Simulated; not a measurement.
# Ru: response to strain

Ru is deformed so: equal xx and yy strain of -1 %. What stress and forces result, by LAPW, PAW and all-electron datasets made for the crystal?

Program: an electronic-structure code. Level of theory: DFT PBE, scalar-relativistic. These are calculated values, not measurements.

**1. The system as given**

It takes space group P6_3/mmc (No. 194, hexagonal). Conventional cell: a = 2.706 Å, b = 2.706 Å, c = 4.282 Å, α = 90.00°, β = 90.00°, γ = 120.00°. Ru (site symmetry -6m2) has 12 Ru at 2.65 to 2.71 Å as nearest neighbours.

Structure file:

```
Ru
1.0
     2.70580    0.00000    0.00000
    -1.35290    2.34329    0.00000
     0.00000    0.00000    4.28190
Ru
2
Direct
  0.33333 0.66667 0.25000
  0.66667 0.33333 0.75000
```

Atoms are numbered in the order of the input: Ru1, Ru2.

**2. After the deformation**

Space group P6_3/mmc before, P6_3/mmc after.

**3. Full-potential LAPW**

Input file input.yaml:

```yaml
crystal:
  lattice:
    - [2.6787413409, 0.0, 0.0]
    - [-1.3393706704, 2.3198580514, 0.0]
    - [0.0, 0.0, 4.2819]
  atoms:
    - { symbol: Ru, position: [0.3333333333, 0.6666666667, 0.25] }
    - { symbol: Ru, position: [0.6666666667, 0.3333333333, 0.75] }
kpoints:
  mp_grid: { grid: [14, 14, 8] }
  band_path:
    path:
      - [0.0, 0.0, 0.0]
      - [0.5, 0.0, 0.0]
      - [0.3333333333, 0.3333333333, 0.0]
      - [0.0, 0.0, 0.0]
      - [0.0, 0.0, 0.5]
      - [0.5, 0.0, 0.5]
      - [0.3333333333, 0.3333333333, 0.5]
      - [0.0, 0.0, 0.5]
      - [0.5, 0.0, 0.5]
    npoints: 5
scf:
  occupations: { method: fermi_dirac, width: 0.03 }
hamiltonian:
  xc: pbe
  pseudopotentials: { kind: all_electron, lapw: { basis_error: 0.0005 } }
output:
  forces: true
  stress: true
  eigenvalues: true
```

Run with:

```bash
$ dft run input.yaml --threads 1 --pin off --max-ram 3072MiB --backend cpu --events-out ev --progress --plain --runs-dir out
```

The log of the run, cut to the lines that bear on the results:

```text
LAPW: plane waves up to 8.926 Å⁻¹, error target 5.0e-4 eV per atom; small_component_spin mean_spin; Ru in spheres of 1.321 Å, 32 of its electrons in bands, Dirac shells []
[...]
Pseudopotentials: kind: all_electron
Pseudopotential: Ru, LAPW, valence charge 32, Koelling and Harmon's equation, gaussian nucleus
Functional definition: PBE
[...]
Crystal: 2 atoms, lattice volume = 26.609 Å³
Basis set: ecut = 303.5818466655714 eV, 313 PW (Γ), exchange–correlation at level 2
Bands: 39, of which v1, the nominal top of the filled ones, is band 32 counted from 1 (31 counted from 0)
Symmetry: 24 space group operations
Space group: P63/mmc (ITA 194), of the structure as read, at distance tolerance 3.0e-5 Å
k-points: 120 of 1568
[...]
SCF iter   1: F=—  HF=-246591.507421 eV  |F-HF|=—  |Δ(HF+E_count)|=         —  Δρ=4.89e-2  dr2=3.06e-1  ethr=4.77e-4  ⟨swp⟩=2.5  Hψ=28828  notcnv=0
[...]
SCF iter   8: F=-246590.330395 eV  HF=-246590.330395 eV  |F-HF|=4.16e-8  |Δ(HF+E_count)|=   1.64e-7  Δρ=1.27e-5  dr2=4.39e-8  ethr=7.17e-10  ⟨swp⟩=2.0  Hψ=13591  notcnv=0
[...]
NSCF: frozen V_eff on 41 k-points
SCF converged after 8 iterations
Free energy (F): -246590.330395 eV
[...]
E sigma→0 (E₀):  -246590.327082 eV
Entropy (-TS):   -0.006624 eV (-3.312 meV/atom)
Fermi energy:    26.382690 eV
[...]
--- Forces (eV/Å), atoms counted from 1 ---
  atom   1  Ru     0.00000000     0.00000000     0.00000000
  atom   2  Ru    -0.00000000    -0.00000000     0.00000000
[...]
--- Stress (GPa, compression-positive) ---
       13.617312       0.000000       0.000000
        0.000000      13.617312       0.000000
        0.000000       0.000000       7.116656
  P = ⅓ Tr σ = 11.4504 GPa (114.504 kbar)
--- Band table (eV; the first three rows and the last of 120) ---
[...]
```

It took 27 s on 1 thread of Intel Xeon 6975P-C (Granite Rapids), shared host; peak memory 0.57 GiB.

Read from it: pressure 11.45 GPa; no gap.

**4. PAW on the default files**

Input file input.yaml:

```yaml
crystal:
  lattice:
    - [2.6787413409, 0.0, 0.0]
    - [-1.3393706704, 2.3198580514, 0.0]
    - [0.0, 0.0, 4.2819]
  atoms:
    - { symbol: Ru, position: [0.3333333333, 0.6666666667, 0.25] }
    - { symbol: Ru, position: [0.6666666667, 0.3333333333, 0.75] }
kpoints:
  mp_grid: { grid: [14, 14, 8] }
scf:
  occupations: { method: fermi_dirac, width: 0.03 }
hamiltonian:
  xc: pbe
  pseudopotentials: { kind: paw }
output:
  forces: true
  stress: true
  eigenvalues: true
  efg: { contact_densities: true }
```

Run with:

```bash
$ dft run input.yaml --threads 1 --pin off --max-ram 3072MiB --backend cpu --events-out ev --progress --plain --runs-dir out
```

The log of the run, cut to the lines that bear on the results:

```text
Ru: output.efg is read without spin–orbit coupling, which moves field gradients at and beside such atoms by some per cent and up to a factor of two; PAW files take it under magnetization.noncollinear and magnetization.spin_orbit
[...]
Pseudopotentials: kind: paw
Pseudopotential: Ru, paw, valence charge 16, recommended cutoff 420 eV (normal)
Functional definition: PBE
[...]
Crystal: 2 atoms, lattice volume = 26.609 Å³
Basis set: ecut = 420 eV, 537 PW (Γ), exchange–correlation on 36×36×60 points (8 copies of the dense FFT grid, shifted against one another)
Bands: 20, of which v1, the nominal top of the filled ones, is band 16 counted from 1 (15 counted from 0)
Symmetry: 24 space group operations
Space group: P63/mmc (ITA 194), of the structure as read, at distance tolerance 3.0e-5 Å
k-points: 120 of 1568
[...]
  atom   2  Ru    -0.00000000    -0.00000000     0.00000000
[...]
--- Stress (GPa, compression-positive) ---
       13.681788       0.000000       0.000000
        0.000000      13.681788       0.000000
        0.000000       0.000000       7.207414
  P = ⅓ Tr σ = 11.5237 GPa (115.237 kbar)
--- PAW observables at the nuclei: V_zz in 10²¹ V/m², potentials from the cell's mean, atoms counted from 1 ---
  atom   1  Ru V_zz =    -0.621306   η = 0.0000   by run symmetry: allowed
            electrostatic potential = -6806.145070 V   contact ρ = 719500.242556 e/Å³
  atom   2  Ru V_zz =    -0.621306   η = 0.0000   by run symmetry: allowed
            electrostatic potential = -6806.145070 V   contact ρ = 719500.242556 e/Å³
--- Band table (eV; the first three rows and the last of 120) ---
  k-point 0: bands = ["-49.0643", "-48.8495", "-19.5805", "-18.5757", "-18.5757", "-18.4037", "-18.4037", "-18.3809", "16.0083", "17.7574", "21.4461", "21.4461", "21.5171", "22.1270", "22.1270", "22.7573", "22.7573", "25.3089", "25.3343", "25.3343"]
[...]
```

Run time: 2.3 s. Hardware: 1 thread of Intel Xeon 6975P-C (Granite Rapids), shared host; peak memory 0.41 GiB.

Read from it: pressure 11.52 GPa; no gap; Vzz Ru1 -0.62 (η = 0.00) (10²¹ V/m²).

**5. Datasets made for this crystal**

input.yaml, as its differences from that of step 4:

```diff
@@ -14,3 +14,3 @@
   xc: pbe
-  pseudopotentials: { kind: paw }
+  pseudopotentials: { kind: all_electron, datasets: crystal }
 output:
```

Run with:

```bash
$ dft run input.yaml --threads 1 --pin off --max-ram 3072MiB --backend cpu --events-out ev --progress --plain --runs-dir out
```

The log of the run, cut to the lines that bear on the results:

```text
[...]
band count auto-derived: 13 (N_el = 16.0; filled up to band 8; 12 by the electrons, moments and atoms)
Ru: output.efg is read without spin–orbit coupling, which moves field gradients at and beside such atoms by some per cent and up to a factor of two; PAW files take it under magnetization.noncollinear and magnetization.spin_orbit
[...]
Pseudopotentials: kind: all_electron
Pseudopotential: Ru, paw, valence charge 16, recommended cutoff 320 eV (normal), Koelling and Harmon's equation, gaussian nucleus
Functional definition: PBE
[...]
Crystal: 2 atoms, lattice volume = 26.609 Å³
Basis set: ecut = 320 eV, 325 PW (Γ), exchange–correlation on 32×32×50 points (8 copies of the dense FFT grid, shifted against one another)
Bands: 13, of which v1, the nominal top of the filled ones, is band 8 counted from 1 (7 counted from 0)
Symmetry: 24 space group operations
[...]
  atom   1  Ru    -0.00000000     0.00000000     0.00000000
  atom   2  Ru     0.00000000    -0.00000000     0.00000000
[...]
--- Stress (GPa, compression-positive) ---
       13.617857      -0.000000       0.000000
        0.000000      13.617857       0.000000
        0.000000       0.000000       7.117902
  P = ⅓ Tr σ = 11.4512 GPa (114.512 kbar)
  It holds what live shells' own plane waves past their cutoff add
--- PAW observables at the nuclei: V_zz in 10²¹ V/m², potentials from the cell's mean, atoms counted from 1 ---
  atom   1  Ru V_zz =    -0.707015   η = 0.0000   by run symmetry: allowed
            electrostatic potential = -6806.307747 V   contact ρ = 719535.418734 e/Å³
  atom   2  Ru V_zz =    -0.707015   η = 0.0000   by run symmetry: allowed
            electrostatic potential = -6806.307747 V   contact ρ = 719535.418734 e/Å³
--- Band table (eV; the first three rows and the last of 120) ---
  k-point 0: bands = ["18.2940", "20.0446", "23.7347", "23.7347", "23.8060", "24.4155", "24.4155", "25.0458", "25.0458", "27.5908", "27.6221"]
[...]
```

Wall time 8.6 s (1 thread of Intel Xeon 6975P-C (Granite Rapids), shared host); peak memory 0.56 GiB.

In short: pressure 11.45 GPa; no gap; Vzz Ru1 -0.71 (η = 0.00) (10²¹ V/m²).

**6. Side by side**

Stress (GPa, compression positive):

```tsv
method	xx	yy	zz	yz	xz	xy
LAPW	13.62	13.62	7.12	0.00	0.00	0.00
PAW	13.68	13.68	7.21	0.00	0.00	0.00
crystal datasets	13.62	13.62	7.12	0.00	0.00	0.00
```

```
          method  pressure (GPa)  Vzz Ru1 (10²¹ V/m²)  SCF cycles, all passes
            LAPW           11.45                    –                       8
             PAW           11.52                -0.62                       6
crystal datasets           11.45                -0.71                       8
```

**7. Summary of results**

| quantity | value |
| --- | --- |
| pressure | LAPW 11.45, PAW 11.52, crystal datasets 11.45 GPa |
| largest shear or deviatoric stress (LAPW) | 4.33 GPa |

What this shows: The largest part of the stress beyond the pressure is 4.33 GPa in size, in the zz component; the atoms are carried along and not relaxed. No run of the undeformed cell stands beside it, so the pressure holds what the given cell had before the change. PAW: stress within 0.09 GPa of LAPW. Crystal datasets: stress within 0.01 GPa of LAPW.
